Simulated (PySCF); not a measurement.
# TlF: from the state search to spectroscopic constants

Aim: find the lowest electronic state of TlF, scan its bond at several levels of theory, and get bond length, wavenumber and dissociation energy from each curve.

Computed with PySCF 2.14.0. Level: Tl def2-SVPD with ECP60, F def2-SVPD, scalar-relativistic core potentials.

**1. Input**

The job is set up so:

```yaml
atoms: Tl, F
charge: 0
basis: Tl def2-SVPD with ECP60, F def2-SVPD
Hamiltonian: scalar-relativistic core potentials
basis_functions: 55
electrons_treated: 30
masses_in_u: 204.9744, 18.9984
levels: PBE0, PBE, r²SCAN, r²SCAN0, TPSSh, M06, LC-ωPBE, HF, MP2, SCS-MP2, CCSD, CCSD(T)
grid: 80 radial by 434 angular points
occupations: held fixed by the projection of orbital angular momentum
dissociation_limit: Tl + F, each in its ground configuration
starting_distance_in_angstrom: 2.045
values_of_2S_to_try: 0, 2
```

Launch:

```
OMP_NUM_THREADS=1 python dia.py task.json out
```

The runs that follow: First curve: PBE0; Excited determinants; PBE; r²SCAN (meta-GGA); r²SCAN0; TPSSh (hybrid meta-GGA); M06 (hybrid meta-GGA); LC-ωPBE; RHF; Correlated methods on the Hartree–Fock reference.

What does the calculation give? Wanted: for each run, Re; ωe; De; μ.

The runs gave:

Lowest PBE0 solution found, without spin–orbit coupling: ¹Σ⁺ (singlet), closed shell. State 2 has its PBE0 minimum 4.54 eV higher. The other levels ran on the lowest alone.

```tsv
level	Re (Å)	ωe (cm⁻¹)	De (eV)	μ (D)
RHF	2.120	468	3.29	-4.69
RHF-MP2	2.132	464	5.47	n/a
RHF-SCS-MP2	2.136	460	5.29	n/a
RHF-CCSD	2.131	464	5.01	n/a
RHF-CCSD(T)	2.135	461	5.13	n/a
PBE	2.158	441	5.51	-4.44
r²SCAN	2.132	463	5.26	-4.33
TPSSh	2.139	457	5.22	-4.42
PBE0	2.132	461	5.09	-4.53
r²SCAN0	2.118	473	4.91	-4.46
M06	2.146	456	5.52	-4.84
LC-ωPBE	2.123	468	5.23	-4.48
measured	2.084438	477.3	n/a	n/a
```

De is counted to Tl + F in their ground configurations. A positive dipole means Tl(−)F(+).

Measured values: Huber and Herzberg, Constants of Diatomic Molecules, 1979.

Differences from the measured constants:

```tsv
level	Re (mÅ)	ωe (%)
RHF	+36	-2.1
RHF-MP2	+47	-2.7
RHF-SCS-MP2	+52	-3.7
RHF-CCSD	+46	-2.8
RHF-CCSD(T)	+50	-3.4
PBE	+74	-7.6
r²SCAN	+47	-3.0
TPSSh	+54	-4.4
PBE0	+48	-3.5
r²SCAN0	+34	-0.8
M06	+61	-4.5
LC-ωPBE	+39	-2.0
```

In words: Against the measured constants, the bond length is nearest at r²SCAN0 (+34 mÅ) and farthest at PBE (+74 mÅ); the wavenumber is nearest at r²SCAN0 (-0.8 %) and farthest at PBE (-7.6 %). In a basis this small the correlated methods are far from their limit, so the ranking is that of method and basis together. Of the levels with a De here, RHF gives the least (3.29 eV) and M06 the most (5.52 eV).

Correlated steps freeze 5 core orbitals. These are scalar-relativistic numbers at best; spin–orbit coupling would shift them, the dissociation energy most.

**Sources of the measured values.**

From Huber and Herzberg, Constants of Diatomic Molecules, 1979, for the gas: bond length Re 2.08444 Å; harmonic wavenumber ωe 477.3 cm⁻¹.
